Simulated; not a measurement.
# Au: superlattices

This session works out the formation energy and gap of short-period superlattices, starting from Au.

The COD entry's cell or inner coordinates are ideal or old and differ from later refinements, so a difference from it is no clean test against experiment.

Program: an electronic-structure code. Level of theory: DFT PBE, scalar-relativistic, plane waves, PAW. These are calculated values, not measurements.

3 further runs of the same task are left out: 3 set aside as unsound or not needed.

## 1. Starting point

The structure is cubic, space group Fm-3m (No. 225). Conventional cell: a = 4.158 Å, b = 4.158 Å, c = 4.158 Å, α = 90.00°, β = 90.00°, γ = 90.00°. Around Au (site symmetry m-3m) lie 12 Au at 2.94 Å.

Structure file:

```
CELL_PARAMETERS angstrom
0.00000 2.07906 2.07906
2.07906 0.00000 2.07906
2.07906 2.07906 0.00000
ATOMIC_POSITIONS crystal
Au 0.00000 0.00000 0.00000
```

It is the result of an earlier relaxation at this level (volume 17.97 Å³/atom; gap on the mesh: none (metal)).

## 2. The partner compound

Ir is put into the same structure and relaxed.

The cell holds 1 Ir: a = 2.768 Å, b = 2.768 Å, c = 2.768 Å, α = 60.00°, β = 60.00°, γ = 60.00°.

## 3. Probe: one point at the start (Ir)

The input, input.yaml:

```yaml
crystal:
  lattice:
    - [0.0, 1.957071707, 1.957071707]
    - [1.957071707, 0.0, 1.957071707]
    - [1.957071707, 1.957071707, 0.0]
  atoms:
    - { symbol: Ir, position: [0.0, 0.0, 0.0] }
basis:
  ecutwfc: 420
kpoints:
  mp_grid: { grid: [8, 8, 8] }
hamiltonian:
  xc: pbe
scf:
  occupations: { method: gaussian, width: 0.1 }
output:
  forces: true
  stress: true
  eigenvalues: true
```

Launch:

```sh
$ dft run input.yaml --threads 2 --pin off --max-ram 5120MiB --backend cpu --events-out ev --progress --plain --runs-dir out
```

The log of the run, shortened:

```text
[...]
SCF converged after 6 iterations
Free energy (F): -11935.227459 eV
[...]
E sigma→0 (E₀):  -11935.222792 eV
Entropy (-TS):   -0.009334 eV (-9.334 meV/atom)
Fermi energy:    24.047809 eV
[...]
--- Forces (eV/Å), atoms counted from 1 ---
  atom   1  Ir    -0.00000000     0.00000000     0.00000000
[...]
--- Stress (GPa, compression-positive) ---
       -9.474435      -0.000000      -0.000000
       -0.000000      -9.474435      -0.000000
       -0.000000       0.000000      -9.474435
  P = ⅓ Tr σ = -9.4744 GPa (-94.744 kbar)
--- Band table (eV; the first three rows and the last of 29) ---
  k-point 0: bands = ["-68.6997", "-25.2370", "-25.2370", "-25.2370", "13.4797", "20.4400", "20.4400", "20.4400", "22.9069", "22.9069", "37.7425", "42.9554", "42.9554"]
[...]
```

It took 0.23 s on 2 threads of AMD EPYC 9R45 (Zen 5), shared host; peak memory 0.32 GiB.

From the probe: pressure -9.5 GPa, largest force 0.00 eV/Å, gap on this mesh none (metal). Stress or forces are large, so a loose relaxation on a coarse mesh comes first.

## 4. Coarse relaxation (Ir)

Edit input.yaml of step 3 so:

```diff
@@ -19 +19,6 @@
   eigenvalues: true
+relax:
+  adjacent_minimum: "off"
+  f_tol: 0.05
+  max_steps: 80
+  cell: { stress_tol: 0.5 }
```

Launch:

```sh
$ dft run input.yaml --threads 2 --pin off --max-ram 5120MiB --backend cpu --events-out ev --progress --plain --runs-dir out
```

The log of the run:

```text
Warning: RAYON_NUM_THREADS=2 ignored (pool sized by the plan → 2); use --threads N
Engine: dft, x86_64-unknown-linux-gnu
Pseudopotentials: kind: paw
Pseudopotential: Ir, paw, valence charge 17, recommended cutoff 420 eV (normal), Ir.paw
Functional definition: PBE
  parameter kappa = 0.804
  parameter beta = 0.06672455060314922
  exchange = pbe_x(kappa = kappa, mu = beta*pi^2/3)
  correlation = pbe_c(beta = beta)
Crystal: 1 atoms, lattice volume = 14.992 Å³
Basis set: ecut = 420 eV, 283 PW (Γ), exchange–correlation on 40×40×40 points (8 copies of the dense FFT grid, shifted against one another)
Bands: 13, of which v1, the nominal top of the filled ones, is band 9 counted from 1 (8 counted from 0)
Symmetry: 48 space group operations
Space group: Fm-3m (ITA 225), of the structure as read, at distance tolerance 2.5e-5 Å
k-points: 29 of 512
Non-local potential: Ir, projectors of the file, l = 0: 3, l = 1: 2, l = 2: 2, l = 3: 1
PAW form: soft (Blöchl's): semilocal exchange-correlation on the pseudo side does not see the compensation charge
PAW one-centre angular grid: Ir, 590 points (default); XC on 64 Gauss nodes
Initial density: superposition of atomic densities (neutral atoms: chi_scale 0, normalization atom), corrected by the library's trained network
Initial wavefunctions: pseudopotential atomic-orbital guess
Functional: x = pbe(κ = 0.804, μ = 0.2195149727645171), c = pbe(β = 0.06672455060314922)
SCF iter   1: F=—  HF=-11935.226693 eV  |F-HF|=—  |Δ(HF+E_count)|=         —  Δρ=8.03e-3  dr2=1.69e-3  ethr=1.77e-3  ⟨swp⟩=5.0  Hψ=1881  notcnv=0
preconditioner: auto → none  [metal: Δε(μ)=0.063 eV  Ē_g=13.526 eV  σ=0.100 eV  W_gap=0.34  n_scr=8 (ndim 8)  ℏωp=28.8 eV  f_vac=0.000  D(μ)=1.82/eV (n_scr^D=26)  sad-step TF]
SCF iter   2: F=—  HF=-11935.227221 eV  |F-HF|=—  |Δ(HF+E_count)|=   5.28e-4  Δρ=4.32e-3  dr2=5.42e-4  ethr=9.97e-6  ⟨swp⟩=2.0  Hψ=694  notcnv=0
SCF iter   3: F=—  HF=-11935.227464 eV  |F-HF|=—  |Δ(HF+E_count)|=   2.42e-4  Δρ=3.24e-4  dr2=1.25e-5  ethr=3.19e-6  ⟨swp⟩=2.2  Hψ=476  notcnv=0
SCF iter   4: F=—  HF=-11935.227459 eV  |F-HF|=—  |Δ(HF+E_count)|=   4.71e-6  Δρ=1.06e-4  dr2=7.31e-7  ethr=7.34e-8  ⟨swp⟩=2.3  Hψ=531  notcnv=0
iter 5 did not close the SCF: its close was put off for the readings that it lacked (scf_convergence_deferred on its scf_iter line)
SCF iter   5: F=-11935.227459 eV  HF=-11935.227459 eV  |F-HF|=1.48e-8  |Δ(HF+E_count)|=   8.99e-9  Δρ=2.05e-5  dr2=1.66e-8  ethr=4.30e-9  ⟨swp⟩=2.7  Hψ=596  notcnv=0
SCF iter   6: F=-11935.227459 eV  HF=-11935.227459 eV  |F-HF|=1.64e-11  |Δ(HF+E_count)|=   1.65e-8  Δρ=3.74e-6  dr2=8.66e-10  ethr=9.79e-11  ⟨swp⟩=2.7  Hψ=1246  notcnv=0
SCF 1 converged in 6 iterations: F = -11935.227459 eV  dr2 = 8.66e-10
relax step   1: F+E_penalty+E_count = -11935.22745896 eV  Δ(F+E_penalty+E_count) = +0.000e0 eV  max|allowed force component| = 0.000e0 eV/Å  Δτ_max = 0.0000 Å  P = -9.474 GPa  Ω = 14.992 Å³  (6 SCF iters, dr2 threshold 1.00e-7 eV, accepted)
Crystal: 1 atoms, lattice volume = 13.673 Å³
Initial density: handed on by an earlier stage of this run
Initial wavefunctions: those handed on with the density
iter 1 solved again at ethr=6.85e-6 eV; its pass at ethr=3.10e-3 eV (dr2=1.16e-3 eV) is discarded
SCF iter   1: F=—  HF=-11935.176721 eV  |F-HF|=—  |Δ(HF+E_count)|=         —  Δρ=4.13e-3  dr2=1.18e-3  ethr=6.85e-6  ⟨swp⟩=1.9  Hψ=2752  notcnv=0
preconditioner: auto → none  [metal: Δε(μ)=0.070 eV  Ē_g=14.621 eV  σ=0.100 eV  W_gap=0.38  n_scr=0 (ndim 8)  ℏωp=30.1 eV  f_vac=0.000  D(μ)=1.66/eV (n_scr^D=26)]
SCF iter   2: F=—  HF=-11935.176660 eV  |F-HF|=—  |Δ(HF+E_count)|=   6.07e-5  Δρ=1.82e-3  dr2=1.05e-4  ethr=6.85e-6  ⟨swp⟩=2.1  Hψ=507  notcnv=0
SCF iter   3: F=—  HF=-11935.176732 eV  |F-HF|=—  |Δ(HF+E_count)|=   7.16e-5  Δρ=6.94e-4  dr2=1.62e-5  ethr=6.20e-7  ⟨swp⟩=1.3  Hψ=424  notcnv=0
SCF iter   4: F=—  HF=-11935.176747 eV  |F-HF|=—  |Δ(HF+E_count)|=   1.49e-5  Δρ=3.34e-5  dr2=5.09e-8  ethr=5.88e-10  ⟨swp⟩=4.3  Hψ=1878  notcnv=0
SCF iter   5: F=-11935.176747 eV  HF=-11935.176747 eV  |F-HF|=7.64e-11  |Δ(HF+E_count)|=   1.02e-8  Δρ=2.45e-6  dr2=1.87e-10  ethr=2.99e-10  ⟨swp⟩=2.0  Hψ=1213  notcnv=0
SCF 2 converged in 5 iterations: F = -11935.176747 eV  dr2 = 1.87e-10
relax step   2: F+E_penalty+E_count = -11935.17674661 eV  Δ(F+E_penalty+E_count) = +5.071e-2 eV  max|allowed force component| = 0.000e0 eV/Å  Δτ_max = 0.0000 Å  P = +25.126 GPa  Ω = 13.673 Å³  energy of the carried Pulay correction = +6.642e-4 eV  (5 SCF iters, dr2 threshold 1.00e-7 eV, rejected (line search))
Crystal: 1 atoms, lattice volume = 14.606 Å³
iter 1 solved again at ethr=3.46e-6 eV; its pass at ethr=3.10e-3 eV (dr2=5.88e-4 eV) is discarded
SCF iter   1: F=—  HF=-11935.240755 eV  |F-HF|=—  |Δ(HF+E_count)|=         —  Δρ=2.89e-3  dr2=6.09e-4  ethr=3.46e-6  ⟨swp⟩=1.4  Hψ=2726  notcnv=0
preconditioner: auto → none  [metal: Δε(μ)=0.063 eV  Ē_g=13.833 eV  σ=0.100 eV  W_gap=0.34  n_scr=0 (ndim 8)  ℏωp=29.1 eV  f_vac=0.000  D(μ)=1.79/eV (n_scr^D=26)]
SCF iter   2: F=—  HF=-11935.240773 eV  |F-HF|=—  |Δ(HF+E_count)|=   1.86e-5  Δρ=1.33e-3  dr2=6.26e-5  ethr=3.46e-6  ⟨swp⟩=2.1  Hψ=503  notcnv=0
SCF iter   3: F=—  HF=-11935.240815 eV  |F-HF|=—  |Δ(HF+E_count)|=   4.14e-5  Δρ=5.01e-4  dr2=9.91e-6  ethr=3.68e-7  ⟨swp⟩=1.9  Hψ=554  notcnv=0
SCF iter   4: F=—  HF=-11935.240825 eV  |F-HF|=—  |Δ(HF+E_count)|=   1.02e-5  Δρ=2.44e-5  dr2=3.14e-8  ethr=5.83e-8  ⟨swp⟩=2.2  Hψ=469  notcnv=0
SCF iter   5: F=—  HF=-11935.240820 eV  |F-HF|=—  |Δ(HF+E_count)|=   4.76e-6  Δρ=2.52e-6  dr2=3.60e-10  ethr=5.88e-12  ⟨swp⟩=3.0  Hψ=1572  notcnv=0
SCF iter   6: F=-11935.240820 eV  HF=-11935.240820 eV  |F-HF|=7.28e-12  |Δ(HF+E_count)|=  1.09e-10  Δρ=1.42e-7  dr2=1.07e-12  ethr=2.12e-12  ⟨swp⟩=2.0  Hψ=1273  notcnv=0
SCF 3 converged in 6 iterations: F = -11935.240820 eV  dr2 = 1.07e-12
relax step   3: F+E_penalty+E_count = -11935.24082019 eV  Δ(F+E_penalty+E_count) = -1.336e-2 eV  max|allowed force component| = 0.000e0 eV/Å  Δτ_max = 0.0000 Å  P = -1.248 GPa  Ω = 14.606 Å³  energy of the carried Pulay correction = +1.881e-4 eV  (6 SCF iters, accepted)
Crystal: 1 atoms, lattice volume = 14.549 Å³
iter 1 solved again at ethr=1.39e-8 eV; its pass at ethr=3.10e-3 eV (dr2=2.37e-6 eV) is discarded
SCF iter   1: F=—  HF=-11935.241057 eV  |F-HF|=—  |Δ(HF+E_count)|=         —  Δρ=1.82e-4  dr2=2.80e-6  ethr=1.39e-8  ⟨swp⟩=2.3  Hψ=2462  notcnv=0
preconditioner: auto → none  [metal: Δε(μ)=0.063 eV  Ē_g=13.874 eV  σ=0.100 eV  W_gap=0.34  n_scr=0 (ndim 8)  ℏωp=29.2 eV  f_vac=0.000  D(μ)=1.79/eV (n_scr^D=26)]
SCF iter   2: F=—  HF=-11935.241056 eV  |F-HF|=—  |Δ(HF+E_count)|=   6.94e-7  Δρ=7.81e-5  dr2=2.19e-7  ethr=1.39e-8  ⟨swp⟩=2.1  Hψ=526  notcnv=0
SCF iter   3: F=-11935.241056 eV  HF=-11935.241056 eV  |F-HF|=3.45e-8  |Δ(HF+E_count)|=   1.12e-7  Δρ=3.47e-5  dr2=4.31e-8  ethr=5.88e-10  ⟨swp⟩=4.3  Hψ=1250  notcnv=0
SCF 4 converged in 3 iterations: F = -11935.241056 eV  dr2 = 4.31e-8
relax step   4: F+E_penalty+E_count = -11935.24105607 eV  Δ(F+E_penalty+E_count) = -2.359e-4 eV  max|allowed force component| = 0.000e0 eV/Å  Δτ_max = 0.0000 Å  P = +0.081 GPa  Ω = 14.549 Å³  energy of the carried Pulay correction = +2.162e-4 eV  (3 SCF iters, dr2 threshold 1.00e-7 eV, accepted)
Initial wavefunctions: pseudopotential atomic-orbital guess (no wavefunctions were taken with the density)
iter 1 solved again at ethr=5.97e-8 eV; its pass at ethr=3.10e-3 eV (dr2=1.02e-5 eV) is discarded
SCF iter   1: F=—  HF=-11935.240846 eV  |F-HF|=—  |Δ(HF+E_count)|=         —  Δρ=1.01e-4  dr2=2.95e-7  ethr=5.97e-8  ⟨swp⟩=3.0  Hψ=2871  notcnv=0
preconditioner: auto → none  [metal: Δε(μ)=0.063 eV  Ē_g=13.875 eV  σ=0.100 eV  W_gap=0.34  n_scr=0 (ndim 8)  ℏωp=29.2 eV  f_vac=0.000  D(μ)=1.79/eV (n_scr^D=26)]
SCF iter   2: F=—  HF=-11935.240838 eV  |F-HF|=—  |Δ(HF+E_count)|=   7.49e-6  Δρ=4.64e-5  dr2=5.78e-8  ethr=1.73e-9  ⟨swp⟩=1.4  Hψ=452  notcnv=0
SCF iter   3: F=—  HF=-11935.240838 eV  |F-HF|=—  |Δ(HF+E_count)|=   3.23e-9  Δρ=4.91e-6  dr2=2.77e-9  ethr=3.40e-10  ⟨swp⟩=2.4  Hψ=609  notcnv=0
SCF iter   4: F=-11935.240838 eV  HF=-11935.240838 eV  |F-HF|=6.55e-11  |Δ(HF+E_count)|=  6.88e-10  Δρ=1.50e-6  dr2=8.36e-11  ethr=5.88e-12  ⟨swp⟩=4.0  Hψ=1152  notcnv=0
SCF 5 converged in 4 iterations: F = -11935.240838 eV  dr2 = 8.36e-11
relax step   5: F+E_penalty+E_count = -11935.24083816 eV  Δ(F+E_penalty+E_count) = +2.179e-4 eV  max|allowed force component| = 0.000e0 eV/Å  Δτ_max = 0.0000 Å  P = +0.100 GPa  Ω = 14.549 Å³  stress off target by 1.00e-1 GPa  SCF on the basis re-selected at this cell (its energy is not comparable with the rows above)  (4 SCF iters)
basis re-selected at this cell: Δ(F+E_penalty+E_count) = +2.179e-4 eV, ΔP = +0.020 GPa vs the last step (what re-selecting the basis moved, of the pressure what is left beyond the Pulay correction that the steps carried, after the strain that the cell walked since its last selection, with what the two solves' SCF thresholds leave and, on support functions, any second-order correction that the steps lacked; it is no measure of the basis error at this ecutwfc). This SCF's stress stands 1.00e-1 GPa from its target on what of the cell is left free (relax.cell.stress_tol is 5.00e-1 GPa) and its largest allowed force component is 0.00e0 eV/Å (relax.f_tol is 5.00e-2 eV/Å): within both
SCF converged after 4 iterations
Free energy (F): -11935.240838 eV
Harris-Foulkes:  -11935.240838 eV  (|F-HF|=6.55e-11)
Internal energy: -11935.231894 eV  (E = F + TS)
E sigma→0 (E₀):  -11935.236366 eV
Entropy (-TS):   -0.008944 eV (-8.944 meV/atom)
Fermi energy:    24.983201 eV
--- Per-component energies (eV) ---
  E_band       = -95.321817
  E_kinetic    = 622.410459
  E_local      = -1095.963131  (includes V_loc(G=0)·N_el)
  E_nonlocal   = 72.554498
  E_hartree    = 418.652103
  E_xc         = -267.784793
  E_vxc        = -299.849353  (∫ρ·V_xc dr)
  E_paw        = -9223.341153  (= ΣΔE_a)
  E_vpaw       = -231.778549  (= ΣTr[D̂ρ^β])
  E_aug_tail   = 0.000054  (compensation charges beyond the density's cutoff)
  E_ewald      = -2461.759931
  E_smearing   = -0.008944  (= −TS)
  E_closure    = -0.000000  (closes the sum)
  Σ components = -11935.240838   (vs F -11935.240838, Δ=0.00e0)
--- Forces (eV/Å), atoms counted from 1 ---
  atom   1  Ir    -0.00000000     0.00000000     0.00000000
  max |Σ_I F_I| component: 1.23e-31 eV/Å
--- Stress (GPa, compression-positive) ---
        0.100391      -0.000000      -0.000000
       -0.000000       0.100391      -0.000000
       -0.000000       0.000000       0.100391
  P = ⅓ Tr σ = 0.1004 GPa (1.004 kbar)
--- Band table (eV; the first three rows and the last of 29) ---
  k-point 0: bands = ["-67.8512", "-24.3628", "-24.3628", "-24.3628", "14.1008", "21.2042", "21.2042", "21.2042", "23.7918", "23.7918", "38.5974", "43.9757", "43.9757"]
  k-point 1: bands = ["-67.8427", "-24.4710", "-24.3778", "-24.3778", "14.7572", "20.8950", "21.4576", "21.4576", "23.6552", "23.6552", "39.6623", "41.6503", "45.0636"]
  k-point 2: bands = ["-67.8223", "-24.7269", "-24.4138", "-24.4138", "16.2685", "20.7032", "21.6321", "21.6321", "23.9647", "23.9647", "38.3072", "41.0425", "47.8012"]
  k-point 28: bands = ["-67.7742", "-24.8357", "-24.8357", "-24.6353", "18.9303", "20.2410", "20.2410", "23.2118", "26.3531", "32.8358", "33.7638", "33.7638", "37.9285"]
--- Relaxed structure (4 steps of the walk, 3 accepted, 1 SCFs on fresh bases) ---
  F+E_penalty+E_count = -11935.24083816 eV   max|allowed force component| = 0.000e0 eV/Å   (the final SCF, on the basis selected at the relaxed cell)
  cell:  # Å, volume = 14.5493 Å³
    - [0.0, 1.9376272249462585, 1.9376272249462585]
    - [1.9376272249462585, -2.8024546180925743e-34, 1.9376272249462585]
    - [1.9376272249462585, 1.9376272249462585, -4.84060343125081e-34]
  atoms:
    - { symbol: Ir, position: [0.0, 0.0, 0.0] }
```

Wall time 0.86 s (2 threads of AMD EPYC 9R45 (Zen 5), shared host); peak memory 0.34 GiB.

Step by step:

```
step  energy from step 1 (eV/cell)  largest force component (eV/Å)  pressure (GPa)  volume (Å³)
   1                        0.0000                          0.0000           -9.47        14.99
  2x                        0.0507                          0.0000           25.13        13.67
   3                       -0.0134                          0.0000           -1.25        14.61
   4                       -0.0136                          0.0000            0.08        14.55
   5                       -0.0134                          0.0000            0.10        14.55
```

Step 1 is the start. Step 5 repeats the geometry before on a plane-wave basis chosen anew for that cell, so the energy can jump there without any move; the table keeps such jumps. 1 step was tried and not accepted (marked x).

| input's cell | before | after | change |
| --- | --- | --- | --- |
| a (Å) | 2.768 | 2.740 | -1.0 % |
| b (Å) | 2.768 | 2.740 | -1.0 % |
| c (Å) | 2.768 | 2.740 | -1.0 % |
| volume (Å³/atom) | 14.99 | 14.55 | -3.0 % |

[end of part 1 of 4]
